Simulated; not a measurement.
# Ga: stress in a strained cell

Aim: deform Ga (equal xy, yz and zx engineering shear strains of -3 %) and compute stress, forces and field gradients with LAPW, PAW and all-electron datasets made for the crystal.

Program: an electronic-structure code. Level of theory: DFT PBE, scalar-relativistic. These are calculated values, not measurements.

### 1 Starting point

It takes space group Cmce (No. 64, orthorhombic). Conventional cell: a = 4.511 Å, b = 7.645 Å, c = 4.517 Å, α = 90.00°, β = 90.00°, γ = 90.00°. Around Ga (site symmetry m) lie 7 Ga at 2.44 to 2.79 Å.

Coordinates:

```
CELL_PARAMETERS angstrom
2.25535 -3.82240 0.00000
2.25535 3.82240 0.00000
0.00000 0.00000 4.51670
ATOMIC_POSITIONS crystal
Ga 0.15250 0.84750 0.07850
Ga 0.65250 0.34750 0.42150
Ga 0.84750 0.15250 0.92150
Ga 0.34750 0.65250 0.57850
```

Atoms are numbered in the order of the input: Ga1, Ga2, Ga3, Ga4.

### 2 After the deformation

Space group Cmce before, P-1 after.

### 3 All-electron LAPW

Contents of input.yaml:

```yaml
crystal:
  lattice:
    - [2.312686, -3.85623025, 0.02350575]
    - [2.198014, 3.78856975, -0.09116625]
    - [-0.0677505, -0.0677505, 4.5167]
  atoms:
    - { symbol: Ga, position: [0.1525, 0.8475, 0.0785] }
    - { symbol: Ga, position: [0.6525, 0.3475, 0.4215] }
    - { symbol: Ga, position: [0.8475, 0.1525, 0.9215] }
    - { symbol: Ga, position: [0.3475, 0.6525, 0.5785] }
kpoints:
  mp_grid: { grid: [9, 9, 8] }
  band_path:
    path:
      - [0.0, 0.0, 0.0]
      - [0.0, 0.0, 0.5]
      - [0.5, 0.0, 0.0]
      - [0.0, 0.0, 0.0]
      - [0.0, 0.5, 0.0]
      - [-0.5, 0.5, -0.5]
      - [0.0, 0.0, 0.0]
      - [-0.5, 0.5, 0.0]
      - [0.0, 0.5, -0.5]
    npoints: 5
scf:
  occupations: { method: fermi_dirac, width: 0.05 }
hamiltonian:
  xc: pbe
  pseudopotentials: { kind: all_electron, lapw: { basis_error: 0.001 } }
output:
  forces: true
  stress: true
  eigenvalues: true
```

Command:

```sh
dft run input.yaml --threads 1 --pin off --max-ram 6144MiB --backend cpu --events-out ev --progress --plain --runs-dir out
```

Standard output (excerpt; [...] marks lines left out):

```text
LAPW: plane waves up to 9.338 Å⁻¹, error target 1.0e-3 eV per atom; small_component_spin mean_spin; Ga in spheres of 1.209 Å, 21 of its electrons in bands, Dirac shells []
[...]
Pseudopotentials: kind: all_electron
Pseudopotential: Ga, LAPW, valence charge 21, Koelling and Harmon's equation, gaussian nucleus
Functional definition: PBE
[...]
Crystal: 4 atoms, lattice volume = 77.822 Å³
Basis set: ecut = 332.2140031965221 eV, 1083 PW (Γ), exchange–correlation at level 2
Bands: 51, of which v1, the nominal top of the filled ones, is band 42 counted from 1 (41 counted from 0)
Symmetry: 2 space group operations
Space group: P-1 (ITA 2), of the structure as read, at distance tolerance 4.3e-5 Å
k-points: 325 of 648
[...]
SCF iter   1: F=—  HF=-211599.442207 eV  |F-HF|=—  |Δ(HF+E_count)|=         —  Δρ=2.01e-2  dr2=2.35e-1  ethr=2.78e-4  ⟨swp⟩=2.9  Hψ=103267  notcnv=0
[...]
the basis was enlarged: its passes take 117.4 KiB over the memory plan, 1 of 1 planned eigensolver slots
[...]
SCF iter   9: F=-211599.308809 eV  HF=-211599.308809 eV  |F-HF|=9.60e-10  |Δ(HF+E_count)|=   3.48e-8  Δρ=1.46e-6  dr2=1.88e-9  ethr=4.89e-11  ⟨swp⟩=3.0  Hψ=48634  notcnv=0
[...]
NSCF: frozen V_eff on 41 k-points
SCF converged after 9 iterations
Free energy (F): -211599.308809 eV
[...]
E sigma→0 (E₀):  -211599.305246 eV
Entropy (-TS):   -0.007126 eV (-1.782 meV/atom)
Fermi energy:    11.148362 eV
[...]
--- Forces (eV/Å), atoms counted from 1 ---
  atom   1  Ga    -0.03058367    -0.31141312     0.15917272
  atom   2  Ga     0.03016095    -0.50874525    -0.06858389
  atom   3  Ga     0.03058367     0.31141312    -0.15917272
  atom   4  Ga    -0.03016095     0.50874525     0.06858389
[...]
--- Stress (GPa, compression-positive) ---
        1.712064       0.947353       1.089726
        0.947353       4.136521       1.653393
        1.089726       1.653393       1.652345
  P = ⅓ Tr σ = 2.5003 GPa (25.003 kbar)
--- Band table (eV; the first three rows and the last of 325) ---
[...]
```

Wall time 7.4 min (1 thread of Arm Neoverse V1, shared host); peak memory 2.1 GiB.

This run gives: pressure 2.50 GPa; no gap; largest force 0.514 eV/Å.

### 4 Frozen-core PAW

Contents of input.yaml:

```yaml
crystal:
  lattice:
    - [2.312686, -3.85623025, 0.02350575]
    - [2.198014, 3.78856975, -0.09116625]
    - [-0.0677505, -0.0677505, 4.5167]
  atoms:
    - { symbol: Ga, position: [0.1525, 0.8475, 0.0785] }
    - { symbol: Ga, position: [0.6525, 0.3475, 0.4215] }
    - { symbol: Ga, position: [0.8475, 0.1525, 0.9215] }
    - { symbol: Ga, position: [0.3475, 0.6525, 0.5785] }
kpoints:
  mp_grid: { grid: [9, 9, 8] }
scf:
  occupations: { method: fermi_dirac, width: 0.05 }
hamiltonian:
  xc: pbe
  pseudopotentials: { kind: paw }
output:
  forces: true
  stress: true
  eigenvalues: true
  efg: { contact_densities: true }
```

Command:

```sh
dft run input.yaml --threads 1 --pin off --max-ram 6144MiB --backend cpu --events-out ev --progress --plain --runs-dir out
```

Standard output (excerpt; [...] marks lines left out):

```text
[...]
Pseudopotentials: kind: paw
Pseudopotential: Ga, paw, valence charge 13, recommended cutoff 420 eV (normal)
[... 1 set-up line as earlier in the session ...]
[...]
Crystal: 4 atoms, lattice volume = 77.822 Å³
Basis set: ecut = 420 eV, 1533 PW (Γ), exchange–correlation on 64×60×64 points (8 copies of the dense FFT grid, shifted against one another)
Bands: 32, of which v1, the nominal top of the filled ones, is band 26 counted from 1 (25 counted from 0)
[... 2 set-up lines as earlier in the session ...]
k-points: 325 of 648
[...]
SCF iter   1: F=—  HF=-15132.004986 eV  |F-HF|=—  |Δ(HF+E_count)|=         —  Δρ=1.53e-3  dr2=2.07e-3  ethr=1.77e-3  ⟨swp⟩=5.9  Hψ=41043  notcnv=0  defer=16
[...]
--- Stress (GPa, compression-positive) ---
        1.687318       0.946371       1.089039
        0.946371       4.128655       1.652873
        1.089039       1.652873       1.625397
  P = ⅓ Tr σ = 2.4805 GPa (24.805 kbar)
--- PAW observables at the nuclei: V_zz in 10²¹ V/m², potentials from the cell's mean, atoms counted from 1 ---
  atom   1  Ga V_zz =    -4.717719   η = 0.4368   by run symmetry: allowed
            electrostatic potential = -4132.383438 V   contact ρ = 187432.332650 e/Å³
  atom   2  Ga V_zz =    -6.124288   η = 0.0728   by run symmetry: allowed
            electrostatic potential = -4132.383128 V   contact ρ = 187432.005471 e/Å³
  atom   3  Ga V_zz =    -4.717719   η = 0.4368   by run symmetry: allowed
            electrostatic potential = -4132.383438 V   contact ρ = 187432.332650 e/Å³
  atom   4  Ga V_zz =    -6.124288   η = 0.0728   by run symmetry: allowed
            electrostatic potential = -4132.383128 V   contact ρ = 187432.005471 e/Å³
--- Band table (eV; the first three rows and the last of 325) ---
[...]
```

It took 47 s on 1 thread of Arm Neoverse V1, shared host; peak memory 0.77 GiB.

This run gives: pressure 2.48 GPa; no gap; largest force 0.516 eV/Å; Vzz Ga1 -4.72 (η = 0.44), Ga2 -6.12 (η = 0.07) (10²¹ V/m²).

### 5 Datasets made for this crystal

input.yaml: that of step 4 with these lines changed.

```diff
@@ -16,3 +16,3 @@
   xc: pbe
-  pseudopotentials: { kind: paw }
+  pseudopotentials: { kind: all_electron, datasets: crystal }
 output:
```

Command:

```sh
dft run input.yaml --threads 1 --pin off --max-ram 6144MiB --backend cpu --events-out ev --progress --plain --runs-dir out
```

Standard output (excerpt; [...] marks lines left out):

```text
[...]
[... 1 set-up line as earlier in the session ...]
Pseudopotential: Ga, paw, valence charge 13, recommended cutoff 320 eV (normal), Koelling and Harmon's equation, gaussian nucleus
[... 1 set-up line as earlier in the session ...]
[...]
Crystal: 4 atoms, lattice volume = 77.822 Å³
Basis set: ecut = 320 eV, 1021 PW (Γ), exchange–correlation on 54×54×54 points (8 copies of the dense FFT grid, shifted against one another)
Bands: 32, of which v1, the nominal top of the filled ones, is band 26 counted from 1 (25 counted from 0)
[... 2 set-up lines as earlier in the session ...]
k-points: 325 of 648
[...]
SCF iter   1: F=—  HF=-211599.376279 eV  |F-HF|=—  |Δ(HF+E_count)|=         —  Δρ=2.69e-2  dr2=4.93e-1  ethr=1.01e-3  ⟨swp⟩=3.4  Hψ=52338  notcnv=0
[...]
--- Stress (GPa, compression-positive) ---
        1.708820       0.947339       1.089882
        0.947339       4.135702       1.653590
        1.089882       1.653590       1.649567
  P = ⅓ Tr σ = 2.4980 GPa (24.980 kbar)
--- PAW observables at the nuclei: V_zz in 10²¹ V/m², potentials from the cell's mean, atoms counted from 1 ---
  atom   1  Ga V_zz =    -4.741226   η = 0.4341   by run symmetry: allowed
            electrostatic potential = -4132.372574 V   contact ρ = 187502.039281 e/Å³
  atom   2  Ga V_zz =    -6.148177   η = 0.0696   by run symmetry: allowed
            electrostatic potential = -4132.374907 V   contact ρ = 187501.709781 e/Å³
  atom   3  Ga V_zz =    -4.741226   η = 0.4341   by run symmetry: allowed
            electrostatic potential = -4132.372574 V   contact ρ = 187502.039281 e/Å³
  atom   4  Ga V_zz =    -6.148177   η = 0.0696   by run symmetry: allowed
            electrostatic potential = -4132.374907 V   contact ρ = 187501.709781 e/Å³
--- Band table (eV; the first three rows and the last of 325) ---
[...]
```

It took 2.4 min on 1 thread of Arm Neoverse V1, shared host; peak memory 1.9 GiB.

Read from it: pressure 2.50 GPa; no gap; largest force 0.515 eV/Å; Vzz Ga1 -4.74 (η = 0.43), Ga2 -6.15 (η = 0.07) (10²¹ V/m²).

### 6 Stress and forces compared

Stress (GPa, compression positive):

| method | xx | yy | zz | yz | xz | xy |
| --- | --- | --- | --- | --- | --- | --- |
| LAPW | 1.71 | 4.14 | 1.65 | 1.65 | 1.09 | 0.95 |
| PAW | 1.69 | 4.13 | 1.63 | 1.65 | 1.09 | 0.95 |
| crystal datasets | 1.71 | 4.14 | 1.65 | 1.65 | 1.09 | 0.95 |

Forces (eV/Å):

| atom | LAPW x | LAPW y | LAPW z | PAW x | PAW y | PAW z | crystal datasets x | crystal datasets y | crystal datasets z |
| --- | --- | --- | --- | --- | --- | --- | --- | --- | --- |
| Ga1 | -0.031 | -0.311 | 0.159 | -0.031 | -0.313 | 0.160 | -0.031 | -0.312 | 0.159 |
| Ga2 | 0.030 | -0.509 | -0.069 | 0.030 | -0.510 | -0.069 | 0.030 | -0.509 | -0.069 |
| Ga3 | 0.031 | 0.311 | -0.159 | 0.031 | 0.313 | -0.160 | 0.031 | 0.312 | -0.159 |
| Ga4 | -0.030 | 0.509 | 0.069 | -0.030 | 0.510 | 0.069 | -0.030 | 0.509 | 0.069 |

```
          method  pressure (GPa)  largest force (eV/Å)  Vzz Ga1 (10²¹ V/m²)  Vzz Ga2 (10²¹ V/m²)  SCF cycles, all passes
            LAPW            2.50                 0.514                    –                    –                       9
             PAW            2.48                 0.516                -4.72                -6.12                       7
crystal datasets            2.50                 0.515                -4.74                -6.15                      10
```

### 7 Results

| quantity | value |
| --- | --- |
| pressure | LAPW 2.50, PAW 2.48, crystal datasets 2.50 GPa |
| largest shear or deviatoric stress (LAPW) | 1.65 GPa |

The largest part of the stress beyond the pressure is 1.65 GPa in size; the atoms are carried along and not relaxed. No run of the undeformed cell stands beside it, so the pressure holds what the given cell had before the change. PAW: stress within 0.03 GPa of LAPW, forces within 2 meV/Å. Crystal datasets: stress within 0.01 GPa of LAPW, forces within 1 meV/Å.
